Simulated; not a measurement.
# Ir3Rh: a relaxation, part 2 of 2

Aim: relax the cell and atoms of Ir3Rh.

DFT LDA, scalar-relativistic, plane waves, PAW. The steps go on from the part before.

### Step 4. The relaxation

File input.yaml:

```yaml
crystal:
  lattice:
    - [3.7952344759, 0.0, 0.0]
    - [0.0, 3.7952344759, 0.0]
    - [0.0, 0.0, 3.7952344759]
  atoms:
    - { symbol: Ir, position: [0.5, 0.0, 0.5] }
    - { symbol: Ir, position: [0.0, 0.5, 0.5] }
    - { symbol: Ir, position: [0.5, 0.5, 0.0] }
    - { symbol: Rh, position: [0.0, 0.0, 0.0] }
basis:
  ecutwfc: 420
kpoints:
  mp_grid: { grid: [12, 12, 12] }
hamiltonian:
  xc: lda
scf:
  occupations: { method: gaussian, width: 0.1 }
output:
  forces: true
  stress: true
  eigenvalues: true
relax:
  adjacent_minimum: "off"
  f_tol: 0.005
  max_steps: 80
  cell: { stress_tol: 0.05 }
```

Output (excerpt; [...] marks lines left out):

```text
Warning: RAYON_NUM_THREADS=1 ignored (pool sized by the plan → 1); use --threads N
[...]
Pseudopotentials: kind: paw
Pseudopotential: Ir, paw, valence charge 17, recommended cutoff 420 eV (normal), Ir.paw
Pseudopotential: Rh, paw, valence charge 17, recommended cutoff 420 eV (normal), Rh.paw
Functional definition: SPW92
[...]
Crystal: 4 atoms, lattice volume = 54.666 Å³
Basis set: ecut = 420 eV, 1045 PW (Γ)
Bands: 41, of which v1, the nominal top of the filled ones, is band 34 counted from 1 (33 counted from 0)
Symmetry: 48 space group operations
Space group: Pm-3m (ITA 221), of the structure as read, at distance tolerance 3.8e-5 Å
k-points: 84 of 1728
[...]
SCF iter   1: F=—  HF=-41268.898168 eV  |F-HF|=—  |Δ(HF+E_count)|=         —  Δρ=1.13e-2  dr2=7.90e-2  ethr=1.77e-3  ⟨swp⟩=5.7  Hψ=11511  notcnv=0  defer=2
[...]
  atom   4  Rh    -0.00000000    -0.00000000     0.00000000
[...]
--- Stress (GPa, compression-positive) ---
       -0.001033       0.000000       0.000000
        0.000000      -0.001033       0.000000
        0.000000       0.000000      -0.001033
  P = ⅓ Tr σ = -0.0010 GPa (-0.010 kbar)
--- Band table (eV; the first three rows and the last of 84) ---
[...]
--- Relaxed structure (3 steps of the walk, 2 accepted, 1 SCFs on fresh bases) ---
  F+E_penalty+E_count = -41268.89221862 eV   max|allowed force component| = 7.100e-30 eV/Å   (the final SCF, on the basis selected at the relaxed cell)
  cell:  # Å, volume = 54.7108 Å³
    - [3.7962762985175393, -1.2839532962581572e-34, 0.0]
    - [-1.2839532962581572e-34, 3.7962762985175393, -6.419766481290786e-35]
    - [0.0, -6.419766481290786e-35, 3.7962762985175393]
  atoms:
    - { symbol: Ir, position: [0.5, 3.915600300285067e-49, 0.5] }
    - { symbol: Ir, position: [1.6196954143158706e-48, 0.5, 0.5] }
    - { symbol: Ir, position: [0.5, 0.5, -1.3363823550460978e-51] }
    - { symbol: Rh, position: [-2.914624190875164e-47, -3.305243927796578e-49, 0.0] }
```

Wall time 44 s (1 thread of an Arm CPU, shared host); peak memory 0.42 GiB.

Relaxation path:

| step | energy from step 1 (eV/cell) | largest force component (eV/Å) | pressure (GPa) | volume (Å³) |
| --- | --- | --- | --- | --- |
| 1 | 0.0000 | 0.0000 | 0.32 | 54.67 |
| 2 | 0.0001 | 0.0000 | -0.50 | 54.78 |
| 3 | 0.0000 | 0.0000 | 0.00 | 54.71 |
| 4 | 0.0000 | 0.0000 | 0.00 | 54.71 |

Step 1 is the start. Step 4 repeats the geometry before it on a plane-wave basis chosen anew for that cell, so its energy need not be comparable with the rows above.

|  | before | after | change |
| --- | --- | --- | --- |
| a (Å) | 3.795 | 3.796 | 0.0 % |
| b (Å) | 3.795 | 3.796 | 0.0 % |
| c (Å) | 3.795 | 3.796 | 0.0 % |
| volume (Å³/atom) | 13.67 | 13.68 | +0.1 % |
| shortest distance (Å) | 2.684 | 2.684 | 0.0 % |
| space group (0.01 Å) | Pm-3m | Pm-3m | same |

The run keeps the 48 symmetry operations of the start, so it could not have lowered the symmetry.

### Step 5. Outcome

This closing draws on all 2 parts. Changes of volume or cell count from the first structure of part 1.

```
                                                               quantity                                                                      value
                                                           relaxed cell  a = 3.796 Å, b = 3.796 Å, c = 3.796 Å, α = 90.00°, β = 90.00°, γ = 90.00°
                                                   space group (0.01 Å)                                                            Pm-3m (No. 221)
                                                                 volume                                                              13.68 Å³/atom
formation energy (elements from runs with the same settings, not shown)                                                              -0.01 eV/atom
                                                        gap on the mesh                                                               none (metal)
```

The relaxed volume is 3.4 % smaller than at the start. Spin-orbit coupling is left out for Ir.
